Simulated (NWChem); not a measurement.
# AlI (iodoaluminum) at CAM-B3LYP-D3(BJ)/6-31G(d)/LANL2DZ (core potential, spherical functions)

Wanted: a geometry optimisation of AlI (iodoaluminum). 

The results are computed with NWChem 7.3.0.

3 further runs of the same task are left out: 3 set aside as unsound or not needed.

**The experiment to reproduce.**

From Huber and Herzberg, Constants of Diatomic Molecules, for the gas: bond length 2.5371 Å.

The results are compared with them further down.

### Step 1. Starting point

The species is AlI (2 atoms), meant as a singlet with charge 0. SMILES: `[Al][I]`. The bond length is the measured one. The run starts from this shape.

Bond lengths: Al1–I2 2.537 Å.

### Step 2. A structure relaxation at CAM-B3LYP-D3(BJ)/6-31G(d)/LANL2DZ (core potential, spherical functions)

The input, mymol.nw:

```
start mymol
memory total 2200 mb
charge 0

geometry
  zmatrix
    Al
    I 1 r2
  variables
    r2 2.537102
  end
end

basis spherical bse
  * library 6-31G* except I
  I library LANL2DZ
end

ecp bse
  I library LANL2DZ
end

dft
  xc xcamb88 1.00 lyp 0.81 vwn_5 0.19 hfexch 1.00
  cam 0.33 cam_alpha 0.19 cam_beta 0.46
  disp vdw 4
  grid xfine
  direct
  maxiter 150
  mulliken
  print low
end

driver
  maxiter 30
  xyz mymol
end

task dft optimize
```

Command:

```sh
$ nwchem mymol.nw > mymol.out
```

The log of the run:

```text
[...]
 Group name             C4v
[...]
 d= 0,ls=0.0,diis     1   -253.7923953645 -2.73D+02  2.77D-02  8.17D-02     0.2
[...]
         Total DFT energy =     -253.818921304954
[...]
@    0    -253.81892130  0.0D+00  0.00543  0.00543  0.00000  0.00000      0.8
[...]
         Total DFT energy =     -253.818987962921
[...]
@    1    -253.81908836 -1.7D-04  0.00068  0.00068  0.01601  0.02773      1.9
[...]
         Total DFT energy =     -253.819091234622
[...]
         Total DFT energy =   -253.819091234622
[...]
@    2    -253.81909123 -2.9D-06  0.00004  0.00004  0.00230  0.00398      2.4
[...]
 d= 0,ls=0.0,diis     2   -253.8190912457 -4.32D-09  3.14D-06  5.08D-10     2.6
         Total DFT energy =     -253.819091245659
      One electron energy =     -392.576630225437
           Coulomb energy =      140.838261975965
    Exchange-Corr. energy =      -20.809176372895
 Nuclear repulsion energy =       18.730668653909
    Dispersion correction =       -0.002215277201
[...]
      Total Density - Mulliken Population Analysis
     ---------------------------------------------
    Atom       Charge   Shell Charges
 -----------   ------   -------------------------------------------------------
    1 Al  13    12.71   2.00  2.00  5.96  1.36  0.60  0.59  0.14  0.06
    2 I    7     7.29   0.73  1.24  2.81  2.51
[...]
         Total DFT energy =   -253.819091245659
[...]
                         DFT ENERGY GRADIENTS
    atom               coordinates                        gradient
                 x          y          z           x          y          z
   1 Al      0.000000   0.000000  -3.882028    0.000000   0.000000   0.000001
   2 I       0.000000   0.000000   0.976314    0.000000   0.000000  -0.000001
[...]
@    3    -253.81909125 -1.1D-08  0.00000  0.00000  0.00014  0.00024      2.9
[...]
      Optimization converged
[...]
@    3    -253.81909125 -1.1D-08  0.00000  0.00000  0.00014  0.00024      2.9
[...]
```

It took 3.6 s on 1 thread of INTEL XEON PLATINUM 8581C at 2.30GHz (Emerald Rapids), shared host; peak memory 0.12 GiB.

Step by step:

```
step  energy from the first frame kept (eV)
   0                                 0.0000
   1                                -0.0045
   2                                -0.0046
   3                                -0.0046
```

After the run. Bond lengths: Al1–I2 2.571 Å.

### Step 3. Outcome

Level: CAM-B3LYP-D3(BJ)/6-31G*/LANL2DZ (core potential, spherical functions).

```
               quantity          value
total energy at the end  -253.81909 Eh
            bond length        2.571 Å
      dispersion energy   -5.82 kJ/mol
```

**Reading.** At the final geometry: Bond lengths: Al1–I2 2.571 Å. The optimisation took 4 steps and changed the energy by -0.005 eV. The measured bond length is 2.537 Å (Huber and Herzberg, Constants of Diatomic Molecules); the computed value is 0.034 Å (1.3 %) too high.
